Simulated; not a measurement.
# Al2InN3: a N vacancy, part 2 of 4

What does a N vacancy do to the electrons of Al2InN3? The defect is relaxed in a supercell and its densities are compared with the perfect crystal's.

DFT PBE, scalar-relativistic, plane waves, PAW.

**4. The neutral defect**

Input file input.yaml:

```yaml
crystal:
  lattice:
    - [4.880019, 2.805515, 5.199462]
    - [4.880019, -2.805515, -5.199462]
    - [-4.880019, 8.416545, -5.199462]
  atoms:
    - { symbol: Al, position: [0.7515435487, 0.1752891325, 0.5836956138] }
    - { symbol: Al, position: [0.5013728566, 0.6742871207, 0.8340119726] }
    - { symbol: Al, position: [0.2489142206, 0.1839902325, 0.0891739924], spin: 0.2 }
    - { symbol: Al, position: [0.0012443501, 0.6746200924, 0.3336320294] }
    - { symbol: Al, position: [0.1589213701, 0.3333598923, 0.8348184195] }
    - { symbol: Al, position: [0.4082189781, 0.8322946678, 0.5833860583] }
    - { symbol: Al, position: [0.6582666767, 0.3321656208, 0.334988938] }
    - { symbol: Al, position: [0.9082662054, 0.8303443603, 0.0837957231] }
    - { symbol: Al, position: [0.8709408246, 0.5812766871, 0.7966973541] }
    - { symbol: Al, position: [0.1188643607, 0.0807186012, 0.5446852701] }
    - { symbol: Al, position: [0.3688323164, 0.5841007383, 0.295034652] }
    - { symbol: Al, position: [0.6261547855, 0.0851132957, 0.0471400374], spin: 0.2 }
    - { symbol: Al, position: [0.2089325643, 0.9222799778, 0.7902418719], spin: 0.2 }
    - { symbol: Al, position: [0.4637119115, 0.4254936408, 0.5455182779] }
    - { symbol: Al, position: [0.7114081977, 0.9232679966, 0.2946038627] }
    - { symbol: Al, position: [0.9653437156, 0.4279830673, 0.0460357733] }
    - { symbol: In, position: [0.8330766913, 0.0059106738, 0.8414139956] }
    - { symbol: In, position: [0.0859943191, 0.5052739432, 0.5932516582] }
    - { symbol: In, position: [0.3372276724, 0.0043135716, 0.3420991559] }
    - { symbol: In, position: [0.5831359606, 0.5073003338, 0.0913793622] }
    - { symbol: In, position: [0.5317915715, 0.2569723603, 0.788470132] }
    - { symbol: In, position: [0.032584874, 0.2573352497, 0.2915581079] }
    - { symbol: In, position: [0.7819754718, 0.7556407842, 0.5386194967] }
    - { symbol: In, position: [0.2878456563, 0.7780722174, 0.0331010105], spin: 0.2 }
    - { symbol: "N", position: [0.8480613515, 0.00695647, 0.4845433589] }
    - { symbol: "N", position: [0.5994467759, 0.5083985831, 0.7351780124] }
    - { symbol: "N", position: [0.0982803153, 0.5056780898, 0.2350311879] }
    - { symbol: "N", position: [0.980717992, 0.6374793236, 0.985734284] }
    - { symbol: "N", position: [0.2268024981, 0.1356232763, 0.7359252599] }
    - { symbol: "N", position: [0.4766742122, 0.6361641489, 0.4848719433] }
    - { symbol: "N", position: [0.7243384537, 0.1351235849, 0.2343942435] }
    - { symbol: "N", position: [0.9546696771, 0.3855348888, 0.712709326] }
    - { symbol: "N", position: [0.7030376266, 0.886410959, 0.9625765178] }
    - { symbol: "N", position: [0.4562143807, 0.3871348384, 0.2132024975] }
    - { symbol: "N", position: [0.2042753403, 0.8855366322, 0.4619053154] }
    - { symbol: "N", position: [0.0754258878, 0.2546331974, 0.9616627617] }
    - { symbol: "N", position: [0.3269901345, 0.7588558985, 0.713511086] }
    - { symbol: "N", position: [0.5753464643, 0.2568013275, 0.4622367494] }
    - { symbol: "N", position: [0.825401158, 0.7563191228, 0.2118772355] }
    - { symbol: "N", position: [0.7023032503, 0.2959753777, 0.9982335052] }
    - { symbol: "N", position: [0.2037589306, 0.2959081953, 0.5006606073] }
    - { symbol: "N", position: [0.9536341329, 0.7969737983, 0.7513031671] }
    - { symbol: "N", position: [0.4506304088, 0.7943489542, 0.2451915378] }
    - { symbol: "N", position: [0.6252182773, 0.0464230632, 0.6720508983] }
    - { symbol: "N", position: [0.3753200565, 0.5469335703, 0.922294619] }
    - { symbol: "N", position: [0.1257344698, 0.0461523214, 0.1720346973] }
    - { symbol: "N", position: [0.8766728288, 0.5452638262, 0.4228309364] }
magnetization:
  spin_polarized: true
basis:
  ecutwfc: 420
  fft_grid_basis: typed
kpoints:
  mp_grid: { grid: [2, 2, 2] }
hamiltonian:
  xc: pbe
  pseudopotentials: { kind: paw }
scf:
  occupations: { method: gaussian, width: 0.05 }
output:
  forces: true
  stress: false
  eigenvalues: true
  bader: true
  write_density: true
  volumetric_format: npy
  populations: true
```

The run is started by

```sh
dft run input.yaml --threads 4 --pin off --max-ram 10240MiB --backend cpu --events-out ev --progress --plain --runs-dir out
```

Log:

```text
Warning: RAYON_NUM_THREADS=4 ignored (pool sized by the plan → 4); use --threads N
Engine: dft, aarch64-unknown-linux-gnu
Pseudopotentials: kind: paw
Pseudopotential: Al, paw, valence charge 3, recommended cutoff 420 eV (normal), Al.paw
Pseudopotential: In, paw, valence charge 13, recommended cutoff 420 eV (normal), In.paw
Pseudopotential: N, paw, valence charge 5, recommended cutoff 420 eV (normal), N.paw
Functional definition: PBE
  parameter kappa = 0.804
  parameter beta = 0.06672455060314922
  exchange = pbe_x(kappa = kappa, mu = beta*pi^2/3)
  correlation = pbe_c(beta = beta)
Crystal: 47 atoms, lattice volume = 569.485 Å³
Basis set: ecut = 420 eV, 11113 PW (Γ), exchange–correlation on 108×108×150 points (8 copies of the dense FFT grid, shifted against one another)
Bands: 181, of which v1, the nominal top of the filled ones, is band 134 counted from 1 (133 counted from 0)
Symmetry: 1 space group operations
Space group: P1 (ITA 1), of the structure as read, at distance tolerance 8.3e-5 Å
Magnetic group: BNS 1.1 (UNI 1), of the structure as read, at distance tolerance 8.3e-5 Å
k-points: 8
Non-local potential: Al, projectors of the file, l = 0: 2, l = 1: 2, l = 2: 1
Non-local potential: In, projectors of the file, l = 0: 2, l = 1: 2, l = 2: 2, l = 3: 2
Non-local potential: N, projectors of the file, l = 0: 2, l = 1: 2, l = 2: 1
PAW form: soft (Blöchl's): semilocal exchange-correlation on the pseudo side does not see the compensation charge
PAW one-centre angular grid: Al, 110 points (default); XC on 64 Gauss nodes
PAW one-centre angular grid: In, 590 points (default); XC on 64 Gauss nodes
PAW one-centre angular grid: N, 110 points (default); XC on 64 Gauss nodes
Initial density: superposition of atomic densities (chi_scale 0.1, normalization cell, long waves kept (reshape's long-wave potential 0.23 eV rms))
Starting moments: Σ|m| = 0.8 μB on 4 of 47 sites
Initial wavefunctions: pseudopotential atomic-orbital guess
Functional: x = pbe(κ = 0.804, μ = 0.2195149727645171), c = pbe(β = 0.06672455060314922)
SCF iter   1: F=—  HF=-62275.733472 eV  |F-HF|=—  |Δ(HF+E_count)|=         —  Δρ=5.58e-2 (↑5.53e-2 ↓5.58e-2)  dr2=8.59e1  dr2_m=3.15e-2  M=0.003 μB ∫|m|=0.135 μB  β_m=0.30  ethr=3.10e-3  ⟨swp⟩=6.0  Hψ=11560  notcnv=0  defer=141
preconditioner: auto → Resta (q_TF=auto, 2.405 Å⁻¹)  ε∞=3.9  [insulator: Δε(μ)=0.163 eV  Ē_g=14.873 eV  σ=0.050 eV  W_gap=0.98  n_scr=124 (ndim 8)  ℏωp=25.4 eV  f_vac=0.000  D(μ)=0.25/eV (n_scr^D=0)  ε∞_Penn≈3.9]
spin=Collinear: Resta preconditioning applied to the charge; magnetization (m = ρ↑ − ρ↓) channel mixes plain (no charge-response kernel on spin).
SCF iter   2: F=—  HF=-62257.434322 eV  |F-HF|=—  |Δ(HF+E_count)|=    1.83e1  Δρ=2.83e-2 (↑2.79e-2 ↓2.83e-2)  dr2=2.05e1  dr2_m=1.57e-2  M=0.002 μB ∫|m|=0.116 μB  β_m=0.30  ethr=3.10e-3  ⟨swp⟩=2.8  Hψ=5904  notcnv=0  defer=632
SCF iter   3: F=—  HF=-62252.519989 eV  |F-HF|=—  |Δ(HF+E_count)|=    4.91e0  Δρ=1.51e-2 (↑1.49e-2 ↓1.51e-2)  dr2=2.84e0  dr2_m=7.75e-3  M=0.006 μB ∫|m|=0.096 μB  β_m=0.30  ethr=3.10e-3  ⟨swp⟩=2.9  Hψ=4570  notcnv=0  defer=632
SCF iter   4: F=—  HF=-62252.054380 eV  |F-HF|=—  |Δ(HF+E_count)|=   4.66e-1  Δρ=2.92e-3 (↑2.92e-3 ↓2.71e-3)  dr2=1.17e-1  dr2_m=3.88e-3  M=0.001 μB ∫|m|=0.075 μB  β_m=0.30  ethr=1.06e-3  ⟨swp⟩=3.0  Hψ=5532  notcnv=0  defer=640
SCF iter   5: F=—  HF=-62252.073911 eV  |F-HF|=—  |Δ(HF+E_count)|=   1.95e-2  Δρ=1.97e-3 (↑1.97e-3 ↓1.80e-3)  dr2=4.49e-2  dr2_m=1.97e-3  M=0.001 μB ∫|m|=0.059 μB  β_m=0.30  ethr=4.39e-5  ⟨swp⟩=1.0  Hψ=2256  notcnv=0  defer=640
SCF iter   6: F=—  HF=-62252.088163 eV  |F-HF|=—  |Δ(HF+E_count)|=   1.43e-2  Δρ=7.05e-4 (↑6.58e-4 ↓7.05e-4)  dr2=3.94e-3  dr2_m=1.01e-3  M=0.000 μB ∫|m|=0.046 μB  β_m=0.30  ethr=1.68e-5  ⟨swp⟩=2.0  Hψ=4324  notcnv=0  defer=640
Mixer restart at iter 6: flushing history
spin-set hold released at iteration 6 (site moments contracting): the magnetisation degrees of freedom join the quasi-Newton model from the next iteration; the mixer history was flushed
SCF iter   7: F=—  HF=-62252.089393 eV  |F-HF|=—  |Δ(HF+E_count)|=   1.23e-3  Δρ=5.11e-4 (↑4.94e-4 ↓5.11e-4)  dr2=2.24e-3  dr2_m=5.24e-4  M=0.000 μB ∫|m|=0.036 μB  β_m=0.65  ethr=1.48e-6  ⟨swp⟩=1.1  Hψ=2258  notcnv=0  defer=640
SCF iter   8: F=—  HF=-62252.091900 eV  |F-HF|=—  |Δ(HF+E_count)|=   2.51e-3  Δρ=1.23e-4 (↑1.14e-4 ↓1.23e-4)  dr2=3.13e-4  dr2_m=8.03e-6  M=0.000 μB ∫|m|=0.008 μB  β_m=0.64  ethr=8.38e-7  ⟨swp⟩=2.0  Hψ=4079  notcnv=0  defer=640
SCF iter   9: F=—  HF=-62252.092008 eV  |F-HF|=—  |Δ(HF+E_count)|=   1.08e-4  Δρ=4.59e-5 (↑4.59e-5 ↓4.39e-5)  dr2=4.29e-5  dr2_m=2.81e-6  M=0.000 μB ∫|m|=0.003 μB  β_m=0.74  ethr=1.17e-7  ⟨swp⟩=2.0  Hψ=3921  notcnv=0  defer=640
SCF iter  10: F=—  HF=-62252.092351 eV  |F-HF|=—  |Δ(HF+E_count)|=   3.43e-4  Δρ=1.42e-5 (↑1.36e-5 ↓1.42e-5)  dr2=3.93e-6  dr2_m=2.28e-7  M=0.000 μB ∫|m|=0.001 μB  β_m=0.78  ethr=1.61e-8  ⟨swp⟩=2.0  Hψ=4528  notcnv=0  defer=640
SCF iter  11: F=—  HF=-62252.092353 eV  |F-HF|=—  |Δ(HF+E_count)|=   2.40e-6  Δρ=6.15e-6 (↑6.10e-6 ↓6.15e-6)  dr2=8.44e-7  dr2_m=6.19e-9  M=-0.000 μB ∫|m|=0.000 μB  β_m=0.67  ethr=1.47e-9  ⟨swp⟩=2.0  Hψ=4394  notcnv=0  defer=640
SCF iter  12: F=—  HF=-62252.092353 eV  |F-HF|=—  |Δ(HF+E_count)|=   1.19e-7  Δρ=1.51e-6 (↑1.51e-6 ↓1.47e-6)  dr2=3.04e-8  dr2_m=3.92e-9  M=-0.000 μB ∫|m|=0.000 μB  β_m=0.79  ethr=3.75e-11  ⟨swp⟩=12.4  Hψ=18178  notcnv=0
SCF iter  13: F=—  HF=-62252.092353 eV  |F-HF|=—  |Δ(HF+E_count)|=   2.22e-8  Δρ=5.91e-7 (↑5.23e-7 ↓5.91e-7)  dr2=6.17e-9  dr2_m=3.54e-10  M=0.000 μB ∫|m|=0.000 μB  β_m=0.76  ethr=1.14e-11  ⟨swp⟩=3.0  Hψ=6223  notcnv=0
SCF iter  14: F=-62252.092353 eV  HF=-62252.092353 eV  |F-HF|=4.22e-10  |Δ(HF+E_count)|=   1.02e-9  Δρ=2.27e-7 (↑2.27e-7 ↓2.12e-7)  dr2=1.01e-9  dr2_m=5.79e-11  M=0.000 μB ∫|m|=0.000 μB  ethr=2.31e-12  ⟨swp⟩=2.0  Hψ=5096  notcnv=0
SCF 1 converged in 14 iterations: F = -62252.092353 eV  dr2 = 1.01e-9
WARN: the starting moments were not kept: the SCF closed with an absolute magnetisation of 2.2e-5 μB, where they sum to 0.8 μB in size (4 sites). That is at most 0.1 of that sum. Measured as dr2_m measures the in/out step, that magnetisation stands 1.5e-11 eV from none, at or under the dr2_threshold of 1.0e-7 eV: it is no larger than a step whose dr2_m would equal this threshold. The system may hold no moment; this SCF shows only that its start led to no more than that. To try another start: raise the starting moments (crystal.atoms[].spin, magnetization.per_species, magnetization.initial_magnetization, or on a non-collinear deck that types none of these the spinor_matrix: blocks that start its atoms; where the total moment is fixed, keep their sum and leave initial_magnetization as it is; typed ones take the place of any that the run laid by itself, positive ones on a crystal's lanthanoids without a Hubbard term where scf.initial_density.shell_occupations: [] is typed) or, if the notice of its spin-set hold's release reads "site moments contracting" or "site moments show no strong build", lengthen the hold (scf.mixing.spin_hold: { on: { confirm: 4 } }). Each may lead to a state that holds a moment. A second SCF, from the converged charge density, with the starting moments and any scf.initial_density.shell_occupations laid on it anew, would have followed, and was not run: the deck does not ask for one (magnetization.retry_lost_moments is false, the default). To let it run, set magnetization.retry_lost_moments: true and run the deck again, where that key's refused combinations let it; where memory then withholds it, that run's warning says so.
SCF converged after 14 iterations
Magnetization: 0.0000 μB (133.5000 up, 133.5000 down)
Absolute magnetization: 0.0000 μB (∫|ρ↑−ρ↓|, with the PAW one-centre terms)
Spin contamination: 0.0000 ħ² per cell (⟨S²⟩ above its minimum at these occupations)
Per-site moments (μB) at R_I (Å): [(-1.1457552055639022e-8, 0.7786025783084268), (3.4963871233688417e-9, 0.7763838433313502), (-4.953930305727182e-7, 0.766880602535437), (-1.089695009537138e-8, 0.7786307990251294), (-8.364224511055019e-9, 0.7762296893772601), (-8.10412799493447e-9, 0.778268758277213), (3.6102779910875965e-9, 0.7755547445271067), (8.308527307639456e-9, 0.7772118304556939), (2.1578899978197437e-9, 0.7762254250666089), (8.240385720051277e-9, 0.7777167706555829), (-1.4616207195979222e-8, 0.7772746680982142), (-2.2987269780888965e-7, 0.7703293717828241), (-1.5027472653931938e-7, 0.7699063545426774), (-5.099579505180253e-9, 0.7790556719981487), (-5.0307792547090735e-9, 0.7781767350054489), (5.890739304064007e-9, 0.774776583309922), (-3.4261417822519895e-8, 0.891691018199096), (-1.0311203642402118e-8, 0.8923952043785135), (-1.335416903842251e-8, 0.8942887897220181), (-2.43951344159306e-8, 0.889425982069974), (-3.500463755636755e-8, 0.8935112999786919), (-6.270858845433527e-9, 0.8920598972907275), (-2.900265717261599e-8, 0.8940973159721135), (7.736509563137045e-8, 0.9178233526444735), (2.4067672112205706e-8, 0.7777167706555829), (5.9314550987754906e-8, 0.7792924354540428), (7.529977420849058e-8, 0.7763506525532283), (2.328474497002649e-7, 0.774776583309922), (7.73095685639221e-7, 0.7707636878169472), (2.0171655645369725e-8, 0.7790556719981487), (5.94611673754688e-7, 0.7703293717828241), (2.2696524385444e-8, 0.7784824960406529), (6.808684893151538e-7, 0.7764847453183392), (5.164577013256066e-7, 0.766880602535437), (4.500208595805154e-8, 0.778268758277213), (7.094138295359873e-7, 0.7687502007051665), (6.024115806519174e-7, 0.7731578009808514), (6.470857428745927e-8, 0.7755547445271067), (3.171676205262311e-8, 0.7772118304556939), (6.987129256598926e-7, 0.7727863627811316), (1.2346500324871242e-7, 0.7786232020631763), (5.700884175583822e-7, 0.7699063545426774), (3.615869778519454e-7, 0.7781767350054489), (1.3285163530912325e-7, 0.7784084561728226), (1.225658560194667e-7, 0.7762296893772601), (2.811032358459594e-7, 0.7703156287838769), (5.2199424778622205e-8, 0.7789145390111635)]
Free energy (F): -62252.092353 eV
Harris-Foulkes:  -62252.092353 eV  (|F-HF|=4.22e-10)
Internal energy: -62252.092288 eV  (E = F + TS)
E sigma→0 (E₀):  -62252.092320 eV
Entropy (-TS):   -0.000065 eV (-0.001 meV/atom)
Fermi energy:    10.981885 eV
--- Per-component energies (eV) ---
  E_band       = 203.533633
  E_kinetic    = 5404.604294
  E_local      = -14798.192236  (includes V_loc(G=0)·N_el)
  E_nonlocal   = 4162.498451
  E_hartree    = 5723.603143
  E_xc         = -3764.480925
  E_vxc        = -3048.027153  (∫ρ·V_xc dr)
  E_paw        = -43673.202765  (= ΣΔE_a)
  E_vpaw       = -2964.558918  (= ΣTr[D̂ρ^β])
  E_aug_tail   = 0.002370  (compensation charges beyond the density's cutoff)
  E_ewald      = -15306.924621
  E_smearing   = -0.000065  (= −TS)
  E_closure    = -0.000000  (closes the sum)
  Σ components = -62252.092353   (vs F -62252.092353, Δ=0.00e0)
--- Forces (eV/Å), atoms counted from 1 ---
  atom   1  Al     0.00591807     0.00684882    -0.00337301
  atom   2  Al    -0.00449719     0.00896483    -0.00437762
  atom   3  Al     0.00998712    -0.01105424     0.01889395
  atom   4  Al    -0.00923550    -0.00832408    -0.01050974
  atom   5  Al    -0.00170841     0.01112531    -0.00690794
  atom   6  Al    -0.00269452     0.00732029    -0.00123792
  atom   7  Al     0.00319110    -0.00859306    -0.00530456
  atom   8  Al     0.00269940    -0.00779560     0.01448360
  atom   9  Al     0.00060290     0.00811086     0.00053553
  atom  10  Al    -0.00285433     0.01030420    -0.00936681
  atom  11  Al     0.02655547     0.00081609     0.01825774
  atom  12  Al    -0.03280385    -0.02140368    -0.00973222
  atom  13  Al     0.00654734     0.02197829    -0.00469132
  atom  14  Al     0.00229099     0.00979664    -0.00052734
  atom  15  Al    -0.01828840    -0.00687501     0.00294100
  atom  16  Al     0.01057756    -0.01986511     0.00864936
  atom  17  In     0.00001883     0.01878976    -0.00855808
  atom  18  In     0.00169407     0.00371486     0.00764241
  atom  19  In     0.00154899    -0.02119847     0.01132267
  atom  20  In    -0.00780899    -0.00423134     0.00305948
  atom  21  In    -0.00193408     0.01397943    -0.00911747
  atom  22  In    -0.00544985     0.01847956     0.00526106
  atom  23  In    -0.00215328    -0.00989372    -0.00487105
  atom  24  In     0.00311896    -0.00626392     0.00197920
  atom  25  N      0.00067288    -0.00773460     0.00271838
  atom  26  N      0.00746125    -0.01224823     0.00373569
  atom  27  N     -0.00236800     0.00694673    -0.00478784
  atom  28  N     -0.00127975     0.00720163    -0.00774929
  atom  29  N      0.00173172    -0.02138265     0.00133717
  atom  30  N     -0.00312319    -0.01123890    -0.00030094
  atom  31  N      0.01172464     0.02327451    -0.00204205
  atom  32  N     -0.00281024    -0.01009283     0.00201461
  atom  33  N      0.01763437     0.01345738     0.02060335
  atom  34  N     -0.00825706     0.01579537    -0.01291121
  atom  35  N     -0.00190573    -0.00730792    -0.00053057
  atom  36  N     -0.00600807    -0.00169106    -0.00989813
  atom  37  N     -0.00251472    -0.01460886     0.01246984
  atom  38  N     -0.00459010    -0.00216133    -0.00619513
  atom  39  N      0.01110468     0.01190496     0.00031121
  atom  40  N      0.01663397     0.01439813     0.00041139
  atom  41  N      0.00173973    -0.00795173     0.00729993
  atom  42  N     -0.00797452    -0.02716722     0.00353723
  atom  43  N     -0.00647737     0.02114361    -0.00784462
  atom  44  N      0.00413489    -0.00963160    -0.00123371
  atom  45  N     -0.00323297     0.00120152     0.00875487
  atom  46  N     -0.01218412     0.00761446    -0.03148325
  atom  47  N      0.00456542    -0.00443783     0.00732097
  max |Σ_I F_I| component: 1.43e-5 eV/Å
--- Band table (eV; the first three rows and the last of 16) ---
[... 4 lines left out ...]
--- Löwdin populations: 47 sites ---
  site symbol       q [e]    m [muB]
     0     Al      1.9327    -0.0000
     1     Al      1.9432    -0.0000
     2     Al      2.0919    -0.0000
     3     Al      1.9324    -0.0000
     4     Al      1.9340    -0.0000
     5     Al      1.9346    -0.0000
     6     Al      1.9295    -0.0000
     7     Al      1.9348    -0.0000
     8     Al      1.9337    -0.0000
     9     Al      1.9360    -0.0000
    10     Al      1.9353    -0.0000
    11     Al      2.1164    -0.0000
    12     Al      2.1068    -0.0000
    13     Al      1.9337    -0.0000
    14     Al      1.9351    -0.0000
    15     Al      1.9345    -0.0000
    16     In     12.0697    -0.0000
    17     In     12.0710    -0.0000
    18     In     12.0688    -0.0000
    19     In     12.0700    -0.0000
    20     In     12.0732    -0.0000
    21     In     12.0759    -0.0000
    22     In     12.0769    -0.0000
    23     In     12.3873    -0.0000
    24      N      5.9844     0.0000
    25      N      5.9858     0.0000
    26      N      5.9883     0.0000
    27      N      5.9843     0.0000
    28      N      5.9843     0.0000
    29      N      5.9843     0.0000
    30      N      5.9825     0.0000
    31      N      5.9876     0.0000
    32      N      5.9807     0.0000
    33      N      5.9866     0.0000
    34      N      5.9864     0.0000
    35      N      5.9814     0.0000
    36      N      5.9821     0.0000
    37      N      5.9885     0.0000
    38      N      5.9867     0.0000
    39      N      5.9414     0.0000
    40      N      5.9365     0.0000
    41      N      5.9365     0.0000
    42      N      5.9334     0.0000
    43      N      5.9393     0.0000
    44      N      5.9343     0.0000
    45      N      5.9367     0.0000
    46      N      5.9386     0.0000
  spilling = 0.005139 (of n_electrons = 267.000000)
--- Bader charges: 47 sites ---
  site symbol  charge [e]  shift [e]    m [muB]
     0     Al      2.4334     0.0013     0.0000
     1     Al      2.4346     0.0013     0.0000
     2     Al      2.1059     0.0015     0.0000
     3     Al      2.4331     0.0012     0.0000
     4     Al      2.4353     0.0013     0.0000
     5     Al      2.4323     0.0013     0.0000
     6     Al      2.4355     0.0013     0.0000
     7     Al      2.4328     0.0012     0.0000
     8     Al      2.4344     0.0013     0.0000
     9     Al      2.4307     0.0013     0.0000
    10     Al      2.4297     0.0013     0.0000
    11     Al      2.0689     0.0017     0.0000
    12     Al      2.0952     0.0019     0.0000
    13     Al      2.4331     0.0013     0.0000
    14     Al      2.4328     0.0013     0.0000
    15     Al      2.4271     0.0013     0.0000
    16     In      1.4477     0.0009     0.0000
    17     In      1.4307     0.0008     0.0000
    18     In      1.4341     0.0008     0.0000
    19     In      1.4380     0.0009     0.0000
    20     In      1.4355     0.0009     0.0000
    21     In      1.4263     0.0007     0.0000
    22     In      1.4230     0.0007     0.0000
    23     In      0.7154     0.0002     0.0000
    24      N     -2.1881     0.0007     0.0000
    25      N     -2.1879     0.0007     0.0000
    26      N     -2.1899     0.0007     0.0000
    27      N     -2.2004     0.0012     0.0000
    28      N     -2.2053     0.0008     0.0000
    29      N     -2.1863     0.0007     0.0000
    30      N     -2.1963     0.0010     0.0000
    31      N     -2.1877     0.0007     0.0000
    32      N     -2.1934     0.0008     0.0000
    33      N     -2.2094     0.0008     0.0000
    34      N     -2.1901     0.0007     0.0000
    35      N     -2.2057     0.0008     0.0000
    36      N     -2.2003     0.0010     0.0000
    37      N     -2.1900     0.0007     0.0000
    38      N     -2.1905     0.0007     0.0000
    39      N     -1.9854     0.0005     0.0000
    40      N     -1.9515     0.0003     0.0000
    41      N     -1.9741     0.0007     0.0000
    42      N     -1.9618     0.0007     0.0000
    43      N     -1.9556     0.0002     0.0000
    44      N     -1.9573     0.0005     0.0000
    45      N     -1.9799     0.0007     0.0000
    46      N     -1.9584     0.0003     0.0000
  estimated error of the sums over rays = 6.0e-4 e
```

It took 5.4 min on 4 threads of Arm Neoverse N1, shared host; peak memory 3 GiB.

Density of the defect cell less that of the perfect one in a lattice plane of the grid's cell (edges 7.66 and 11.03 Å, at 0.004 of the third edge), which holds In and N.

Ten even steps from '0' (-3.33 e/Å³) to '9' (0.32 e/Å³):
```
9998613789999999
9998878899999988
9999989999999988
9999999999999989
9999999999999999
9999999999999999
9999999999999999
9999999999999999
9999999999999999
9999999999999999
9999999999999999
9999989999999999
9999889999999999
9999889999999999
9999999999999999
9999999999999999
9999999999999999
9999998899999999
9999876789999999
9998710589999999
```
Columns run along the first of these edges and rows up along the second, over one cell in 16 and 20 even steps from the bottom left corner. Atoms in the plane (fractional): In at (0.83, 0.84), In at (0.34, 0.34), N at (0.85, 0.48).

(Part 2 of 4 ends here.)
